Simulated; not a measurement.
# Sn2TeS3: from a guess to a relaxed structure

The task: take a trial cell of Sn2TeS3 to zero force and stress.

Program: an electronic-structure code. Level of theory: DFT PBE, scalar-relativistic, plane waves, PAW. These are calculated values, not measurements.

**1. Starting point**

The structure is hexagonal, space group P6/mmm (No. 191). The conventional cell has a = 6.795 Å, b = 6.795 Å, c = 3.981 Å, α = 90.00°, β = 90.00°, γ = 120.00°. Sn (site symmetry -6m2) has 6 S at 2.79 Å and 3 Sn at 3.92 Å and 3 Te at 3.92 Å in its first shell of neighbours. Te (site symmetry 6/mmm) has 6 Sn at 3.92 Å and 12 S at 3.94 Å and 2 Te at 3.98 Å in its first shell of neighbours. S (site symmetry mmm) has 4 Sn at 2.79 Å in its first shell of neighbours.

As a file:

```
CELL_PARAMETERS angstrom
6.79534 0.00000 0.00000
-3.39767 5.88493 0.00000
0.00000 0.00000 3.98108
ATOMIC_POSITIONS crystal
Sn 0.66667 0.33333 0.50000
Sn 0.33333 0.66667 0.50000
Te 0.00000 0.00000 0.50000
S 0.00000 0.50000 0.00000
S 0.50000 0.50000 0.00000
S 0.50000 0.00000 0.00000
```

A structure generator made this guess: species swapped into a database cell of YB2Rh3 (P6/mmm, No. 191), with Te on the Y sites, Sn on the B sites and S on the Rh sites. Its size is a rough estimate.

**2. The guess as it stands, on a coarse mesh**

Contents of input.yaml:

```yaml
crystal:
  lattice:
    - [6.79533682, 0.0, 0.0]
    - [-3.39766841, 5.88493431, 0.0]
    - [0.0, 0.0, 3.98108291]
  atoms:
    - { symbol: Sn, position: [0.66666667, 0.33333333, 0.5] }
    - { symbol: Sn, position: [0.33333333, 0.66666667, 0.5] }
    - { symbol: Te, position: [0.0, 0.0, 0.5] }
    - { symbol: S, position: [0.0, 0.5, 0.0] }
    - { symbol: S, position: [0.5, 0.5, 0.0] }
    - { symbol: S, position: [0.5, 0.0, 0.0] }
basis:
  ecutwfc: 420
kpoints:
  mp_grid: { grid: [3, 3, 4] }
hamiltonian:
  xc: pbe
scf:
  occupations: { method: gaussian, width: 0.1 }
  lower_state_search: "off"
output:
  forces: true
  stress: true
  eigenvalues: true
```

Launch:

```console
$ dft run input.yaml --threads 1 --pin off --max-ram 2560MiB --backend cpu --events-out ev --progress --plain --runs-dir out
```

Output, cut to the lines that bear on the results:

```text
Warning: RAYON_NUM_THREADS=1 ignored (pool sized by the plan → 1); use --threads N
[...]
Pseudopotentials: kind: paw
Pseudopotential: Sn, paw, valence charge 14, recommended cutoff 420 eV (normal), Sn.paw
Pseudopotential: Te, paw, valence charge 16, recommended cutoff 420 eV (normal), Te.paw
Pseudopotential: S, paw, valence charge 6, recommended cutoff 420 eV (normal), S.paw
Functional definition: PBE
[...]
Crystal: 6 atoms, lattice volume = 159.204 Å³
Basis set: ecut = 420 eV, 3109 PW (Γ), exchange–correlation on 96×96×54 points (8 copies of the dense FFT grid, shifted against one another)
Bands: 38, of which v1, the nominal top of the filled ones, is band 31 counted from 1 (30 counted from 0)
Symmetry: 24 space group operations
[...]
SCF converged after 8 iterations
Free energy (F): -21733.221103 eV
[...]
E sigma→0 (E₀):  -21733.188662 eV
Entropy (-TS):   -0.064882 eV (-10.814 meV/atom)
Fermi energy:    6.811168 eV
[...]
--- Forces (eV/Å), atoms counted from 1 ---
  atom   1  Sn     0.00000000    -0.00000000    -0.00000000
  atom   2  Sn     0.00000000    -0.00000000     0.00000000
  atom   3  Te    -0.00000000     0.00000000     0.00000000
  atom   4  S     -0.00000000     0.00000000    -0.00000000
  atom   5  S     -0.00000000     0.00000000     0.00000000
  atom   6  S      0.00000000    -0.00000000     0.00000000
[...]
--- Stress (GPa, compression-positive) ---
        1.086224       0.000000       0.000000
        0.000000       1.086224      -0.000000
        0.000000      -0.000000     -11.081417
  P = ⅓ Tr σ = -2.9697 GPa (-29.697 kbar)
--- Band table (eV; the first three rows and the last of 9) ---
[...]
```

Wall time 11 s (1 thread of Intel Xeon at 2.50GHz (Skylake/Cascade Lake), shared host); peak memory 0.43 GiB.

From the probe: pressure -3.0 GPa, largest force 0.00 eV/Å, gap on this mesh none (metal). The coarse relaxation is skipped.

(Continued in part 2 of 2.)
